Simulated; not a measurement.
# SiGeH (doublet): the correlation ladder at distance Si1–Ge2 = 6.059 Å, cc-pVTZ, part 2 of 2

Gaussian basis; cc-pVTZ, core rule «outside noble gas», up to 19 orbitals frozen. Earlier steps stand in the parts before.

### Step 7. CCSDT(Q) on UHF

File in.yaml:

```yaml
crystal:
  periodic: [false, false, false]
  atoms:
    - {symbol: Si, position_ang: [0.000000, 0.000000, 1.521197]}
    - {symbol: Ge, position_ang: [0.000000, 0.000000, -4.537803]}
    - {symbol: H, position_ang: [0.000000, 0.000000, 3.016607]}
basis:
  gaussian: {orbitals: cc-pVTZ}
magnetization: {spin_polarized: true, initial_magnetization: 1}
correlation: {method: ccsdt_q, electrons: outside_noble_gas}
```

The run is started by

```
$ dft run in.yaml --threads 2 --pin off --events-out ev --progress --plain --max-ram 24576MiB --backend cuda --devices 0, --max-vram 18GiB
```

Log, cut to the lines that bear on the results:

```text
Functional definition: HF
  name "HF"
  cite "Fock, Z. Phys. 61, 126 (1930) doi:10.1007/BF01340294"
  parent pbe
[...]
931 factors; integrals over basis functions are off by at most 2.4e-7 eV
[...]
mean field -64349.48920593 eV, -2364.8001106677 hartree, gradient 1.1e-9 eV, S^2 1.806246; 65 other end points of the search recorded, 0 dependent functions left out
determinant -64349.48920593 eV, -2364.8001106677 hartree, with singles and doubles -64354.19768330 eV, -2364.9731440195 hartree
determinant -64349.48014026 eV, -2364.7997775102 hartree, with singles and doubles -64354.18996096 eV, -2364.9728602285 hartree
determinant -64349.47949218 eV, -2364.7997536938 hartree, with singles and doubles -64354.19866323 eV, -2364.9731800311 hartree
determinant -64349.47734167 eV, -2364.7996746642 hartree, with singles and doubles -64354.18673052 eV, -2364.9727415122 hartree
[...]
determinant -64349.14391211 eV, -2364.7874213538 hartree, with singles and doubles -64353.78786969 eV, -2364.9580836471 hartree
determinant -64349.48890698 eV, -2364.8000996812 hartree, with singles and doubles -64354.19516729 eV, -2364.9730515577 hartree
determinant -64349.48890698 eV, -2364.8000996812 hartree, with singles and doubles -64354.10288617 eV, -2364.9696602889 hartree
19 core orbitals not correlated: weight in the atoms' cores, before any rotation towards them, 1.000 or more for the frozen orbitals, at most 0.000 for the correlated occupied ones
reference -64349.48890698 eV, -2364.8000996812 hartree; 5, 4 occupied and 67, 68 virtual orbitals, 931 factors
second order -3.55671262 eV of doubles, -0.00000000 eV of singles
cycle   1  -4.26924035 eV  change   -7.1e-1 eV  update   8.4e-2
[...]
cycle  16  -4.78056001 eV  change   -4.6e-8 eV  update   7.4e-7
perturbative correction -0.00316504 eV, -0.0001163130 hartree
Total energy: -64354.27263202 eV, -2364.9758983342 hartree
```

Wall time 54 s (1 × H100 (card shared with other runs) with 2 threads of AMD EPYC 7R13, shared host); peak host memory 0.93 GiB.

From the report: ⟨S²⟩ of the determinant 1.783 (pure doublet: 0.75); correlation -4.7837 eV; T1 0.016; largest double amplitude 0.09. The determinant of CCSDT(Q) (⟨S²⟩ 1.78) is far from a pure spin state, so its energy mixes those of several spin states; high orders of coupled cluster remove much of that, low ones don't.

### Step 8. CASSCF and MRCISD+Q, 3 electrons in 3 orbitals

in.yaml: that of step 7 with these lines changed.

```diff
@@ -8,3 +8,3 @@
   gaussian: {orbitals: cc-pVTZ}
-magnetization: {spin_polarized: true, initial_magnetization: 1}
-correlation: {method: ccsdt_q, electrons: outside_noble_gas}
+magnetization: {spin_polarized: false, initial_magnetization: 1}
+correlation: {method: fic_mrcisd_q, electrons: outside_noble_gas, active_space: {window: {electrons: 3, orbitals: 3}}}
```

The command is unchanged.

Log, cut to the lines that bear on the results:

```text
Functional definition: HF
  name "HF"
  cite "Fock, Z. Phys. 61, 126 (1930) doi:10.1007/BF01340294"
  parent pbe
[...]
563 factors; integrals over basis functions are off by at most 9.4e-4 eV
[...]
mean field -64347.72846419 eV, -2364.7354046019 hartree, gradient 9.4e-7 eV, S^2 0.750000; 18 other end points of the search recorded, 0 dependent functions left out
reference -64347.72846419 eV, -2364.7354046019 hartree; 24, 23 occupied and 67, 68 virtual orbitals, 563 factors
state -64349.25010032 eV, -2364.7913236984 hartree
contracted CI cycle   1: correlation 0.00000000 eV, 0.0000000000 hartree, residual 1.51e1 eV
contracted CI cycle   2: correlation -4.32629071 eV, -0.1589882510 hartree, residual 2.36e0 eV
contracted CI cycle   3: correlation -4.44151186 eV, -0.1632225503 hartree, residual 5.89e-1 eV
contracted CI cycle   4: correlation -4.44977080 eV, -0.1635260609 hartree, residual 1.88e-1 eV
contracted CI cycle   5: correlation -4.45036689 eV, -0.1635479667 hartree, residual 5.28e-2 eV
contracted CI cycle   6: correlation -4.45041140 eV, -0.1635496024 hartree, residual 1.44e-2 eV
contracted CI cycle   7: correlation -4.45041597 eV, -0.1635497703 hartree, residual 4.86e-3 eV
contracted CI cycle   8: correlation -4.45041636 eV, -0.1635497846 hartree, residual 1.53e-3 eV
contracted CI cycle   9: correlation -4.45041640 eV, -0.1635497862 hartree, residual 5.89e-4 eV
state -64349.25010032 eV, -2364.7913236984 hartree; corrected -64354.25044487 eV, -2364.9750829713 hartree
Total energy: -64354.25044487 eV, -2364.9750829713 hartree
```

Wall time 10 s (1 × H100 (card shared with other runs) with 2 threads of AMD EPYC 7R13, shared host); peak host memory 0.8 GiB.

From the report: 5 determinants; active occupations 1.01, 1.00, 0.99.

### Step 9. CASSCF and NEVPT2, 3 electrons in 3 orbitals

in.yaml: that of step 8 with these lines changed.

```diff
@@ -9,2 +9,2 @@
 magnetization: {spin_polarized: false, initial_magnetization: 1}
-correlation: {method: fic_mrcisd_q, electrons: outside_noble_gas, active_space: {window: {electrons: 3, orbitals: 3}}}
+correlation: {method: sc_nevpt2, electrons: outside_noble_gas, active_space: {window: {electrons: 3, orbitals: 3}}}
```

Launched as before.

Log, cut to the lines that bear on the results:

```text
Functional definition: HF
  name "HF"
  cite "Fock, Z. Phys. 61, 126 (1930) doi:10.1007/BF01340294"
  parent pbe
[...]
563 factors; integrals over basis functions are off by at most 9.4e-4 eV
[...]
mean field -64347.72846419 eV, -2364.7354046019 hartree, gradient 9.4e-7 eV, S^2 0.750000; 18 other end points of the search recorded, 0 dependent functions left out
reference -64347.72846419 eV, -2364.7354046019 hartree; 24, 23 occupied and 67, 68 virtual orbitals, 563 factors
state -64349.25010032 eV, -2364.7913236984 hartree
state -64349.25010032 eV, -2364.7913236984 hartree; corrected -64353.11291013 eV, -2364.9332793408 hartree
Total energy: -64353.11291013 eV, -2364.9332793408 hartree
```

Run time: 11 s. Hardware: 1 × H100 (card shared with other runs) with 2 threads of AMD EPYC 7R13, shared host; peak host memory 0.8 GiB.

From the report: 5 determinants; active occupations 1.01, 1.00, 0.99.

### Step 10. CASSCF and MRCISD+Q, 9 electrons in 9 orbitals

in.yaml: that of step 9 with these lines changed.

```diff
@@ -9,2 +9,2 @@
 magnetization: {spin_polarized: false, initial_magnetization: 1}
-correlation: {method: sc_nevpt2, electrons: outside_noble_gas, active_space: {window: {electrons: 3, orbitals: 3}}}
+correlation: {method: fic_mrcisd_q, electrons: outside_noble_gas, active_space: {window: {electrons: 9, orbitals: 9}, shells: [{species: Ge, l: s, shell: 4}, {species: Ge, l: p, shell: 4}, {species: H, l: s, shell: 1}, {species: Si, l: s, shell: 3}, {species: Si, l: p, shell: 3}]}}
```

Launched as before.

Log, cut to the lines that bear on the results:

```text
Functional definition: HF
  name "HF"
  cite "Fock, Z. Phys. 61, 126 (1930) doi:10.1007/BF01340294"
  parent pbe
[...]
931 factors; integrals over basis functions are off by at most 2.4e-7 eV
[...]
mean field -64347.72847576 eV, -2364.7354050271 hartree, gradient 6.6e-6 eV, S^2 0.750000; 18 other end points of the search recorded, 0 dependent functions left out
reference -64347.72847576 eV, -2364.7354050271 hartree; 24, 23 occupied and 67, 68 virtual orbitals, 931 factors
state -64350.48933023 eV, -2364.8368645579 hartree
contracted CI cycle   1: correlation 0.00000000 eV, 0.0000000000 hartree, residual 1.34e1 eV
contracted CI cycle   2: correlation -3.27937928 eV, -0.1205149658 hartree, residual 2.80e0 eV
contracted CI cycle   3: correlation -3.42234992 eV, -0.1257690398 hartree, residual 7.23e-1 eV
contracted CI cycle   4: correlation -3.43017808 eV, -0.1260567193 hartree, residual 2.14e-1 eV
contracted CI cycle   5: correlation -3.43080382 eV, -0.1260797149 hartree, residual 6.06e-2 eV
contracted CI cycle   6: correlation -3.43085745 eV, -0.1260816858 hartree, residual 1.67e-2 eV
contracted CI cycle   7: correlation -3.43086161 eV, -0.1260818388 hartree, residual 4.64e-3 eV
contracted CI cycle   8: correlation -3.43086194 eV, -0.1260818507 hartree, residual 1.38e-3 eV
state -64350.48933023 eV, -2364.8368645579 hartree; corrected -64354.23194421 eV, -2364.9744030847 hartree
Total energy: -64354.23194421 eV, -2364.9744030847 hartree
Checks for a lower state left out: starts, orbital_swaps
```

Run time: 17 s. Hardware: 1 × H100 (card shared with other runs) with 2 threads of AMD EPYC 7R13, shared host; peak host memory 0.85 GiB.

From the report: 4,076 determinants; active occupations 1.98, 1.97, 1.93, 1.01, 1.00, 0.99, 0.07, 0.04, 0.02.

### Step 11. CASSCF and NEVPT2, 9 electrons in 9 orbitals

File in.yaml:

```yaml
crystal:
  periodic: [false, false, false]
  atoms:
    - {symbol: Si, position_ang: [0.000000, 0.000000, 1.521197]}
    - {symbol: Ge, position_ang: [0.000000, 0.000000, -4.537803]}
    - {symbol: H, position_ang: [0.000000, 0.000000, 3.016607]}
basis:
  gaussian: {orbitals: cc-pVTZ}
magnetization: {spin_polarized: false, initial_magnetization: 1}
correlation: {method: sc_nevpt2, electrons: outside_noble_gas, active_space: {window: {electrons: 9, orbitals: 9}, shells: [{species: Ge, l: s, shell: 4}, {species: Ge, l: p, shell: 4}, {species: H, l: s, shell: 1}, {species: Si, l: s, shell: 3}, {species: Si, l: p, shell: 3}]}}
```

The run is started by

```
$ dft run in.yaml --threads 1 --pin off --events-out ev --progress --plain --max-ram 4096MiB --backend cpu
```

Log, cut to the lines that bear on the results:

```text
Functional definition: HF
  name "HF"
  cite "Fock, Z. Phys. 61, 126 (1930) doi:10.1007/BF01340294"
  parent pbe
[...]
931 factors; integrals over basis functions are off by at most 2.4e-7 eV
[...]
mean field -64347.72847576 eV, -2364.7354050271 hartree, gradient 6.6e-6 eV, S^2 0.750000; 18 other end points of the search recorded, 0 dependent functions left out
reference -64347.72847576 eV, -2364.7354050271 hartree; 24, 23 occupied and 67, 68 virtual orbitals, 931 factors
state -64350.48933023 eV, -2364.8368645579 hartree
state -64350.48933023 eV, -2364.8368645579 hartree; corrected -64353.24598184 eV, -2364.9381696359 hartree
Total energy: -64353.24598184 eV, -2364.9381696359 hartree
Checks for a lower state left out: starts, orbital_swaps
```

Run time: 34 s. Hardware: 1 thread of AMD EPYC 7R13, shared host; peak memory 0.28 GiB.

From the report: 4,076 determinants; active occupations 1.98, 1.97, 1.93, 1.01, 1.00, 0.99, 0.07, 0.04, 0.02.

### Step 12. Natural occupations

Natural occupations of the CASSCF valence state about the gap (report; correlated orbitals 1 to 9): 1.981, 1.966, 1.926, 1.007, 0.999, 0.993, 0.069, 0.035, 0.024. The count of effectively unpaired electrons, Σ n²(2 − n)², is 3.05; a single determinant of this spin has 1.

### Step 13. All levels against the top one

The yardstick is UCCSDT(Q), where the cluster series has nearly closed. Rows without a time are mean-field rows or come out of runs for another level: lower rungs of the coupled-cluster runs, CASSCF and MRCISD of the multireference runs, or the Hartree-Fock search.

Differences are taken before rounding.

| method | energy from the lowest ROHF (kJ/mol) | from UCCSDT(Q) (kJ/mol) | time |
| --- | --- | --- | --- |
| UHF | -169.9 | +461.5 | 33 s |
| RMP2 | -442.5 | +188.9 |  |
| UMP2 | -513.0 | +118.4 |  |
| RCCSD | -612.9 | +18.5 |  |
| UCCSD | -615.0 | +16.4 |  |
| RCCSD(T) | -642.3 | -10.9 | 2.8 min |
| UCCSD(T) | -627.7 | +3.7 | 3.9 min |
| BCCD(T) | -626.5 | +4.9 | 2.9 min |
| RCCSDT | -629.9 | +1.5 |  |
| UCCSDT | -631.1 | +0.3 |  |
| RCCSDT(Q) | -631.1 | +0.3 | 67 s (GPU) |
| UCCSDT(Q) | -631.4 | 0 | 54 s (GPU) |
| CASSCF pair | -146.8 | +484.6 |  |
| NEVPT2 pair | -519.5 | +111.9 | 11 s (GPU) |
| MRCISD pair | -576.2 | +55.2 |  |
| MRCISD+Q pair | -629.3 | +2.1 | 10 s (GPU) |
| CASSCF valence | -266.4 | +365.0 |  |
| NEVPT2 valence | -532.4 | +99.1 | 34 s |
| MRCISD valence | -597.4 | +34.0 |  |
| MRCISD+Q valence | -627.5 | +3.9 | 17 s (GPU) |

Some runs used a GPU and others CPU threads alone; cost is compared among the CPU runs only.

Among the levels timed on like hardware, those that no quicker one beats, quickest first: UHF (33 s, +461.5 kJ/mol); NEVPT2 valence (34 s, +99.1 kJ/mol); RCCSD(T) (2.8 min, -10.9 kJ/mol); BCCD(T) (2.9 min, +4.9 kJ/mol); UCCSD(T) (3.9 min, +3.7 kJ/mol).

Left out of the table: ROHF (another determinant or state than the rows shown).

The program flags RCCSD(T), BCCD(T), RCCSDT(Q) as in doubt (see the logs), so those rows may rest on another solution.

### Step 14. What came out

The summary covers parts 1 to 2.

| quantity | value |
| --- | --- |
| UCCSDT(Q) from the ROHF energy | -6.5442 eV |
| RMP2 from UCCSDT(Q) | +188.9 kJ/mol |
| UMP2 from UCCSDT(Q) | +118.4 kJ/mol |
| RCCSD from UCCSDT(Q) | +18.5 kJ/mol |
| RCCSD(T) from UCCSDT(Q) | -10.9 kJ/mol |
| UCCSD(T) from UCCSDT(Q) | +3.7 kJ/mol |
| RCCSDT(Q) from UCCSDT(Q) | +0.3 kJ/mol |
| NEVPT2 pair from UCCSDT(Q) | +111.9 kJ/mol |
| MRCISD+Q pair from UCCSDT(Q) | +2.1 kJ/mol |
| NEVPT2 valence from UCCSDT(Q) | +99.1 kJ/mol |
| levels within 1 kcal/mol (43 meV) | UCCSD(T), RCCSDT, UCCSDT, RCCSDT(Q), MRCISD+Q pair, MRCISD+Q valence |
| T1 diagnostic | 0.337 |
| effectively unpaired electrons | 3.05 |

**Reading.** RCCSD(T) lands -10.9 kJ/mol from the yardstick (1.7 % of the correlation energy). CCSD(T) misses by -10.9 kJ/mol on the restricted determinant and by +3.7 kJ/mol on the unrestricted one; the two need not hold the same state or core. The occupations show strong static correlation (3.1 unpaired electrons where one determinant has 1). Of the multireference levels listed MRCISD+Q pair comes nearest in total energy (+2.1 kJ/mol), which doesn't show that its space is the better one. Coupled cluster took another determinant than the lowest Hartree-Fock one. These misses are within one basis, not against nature; the frozen cores of restricted and unrestricted runs differ, which can shift their rows.

UCCSD(T) reaches 3.7 kJ/mol from the reference in 3.9 min; the quickest level in the cost chart, UHF, takes 33 s and misses by 461.5 kJ/mol.
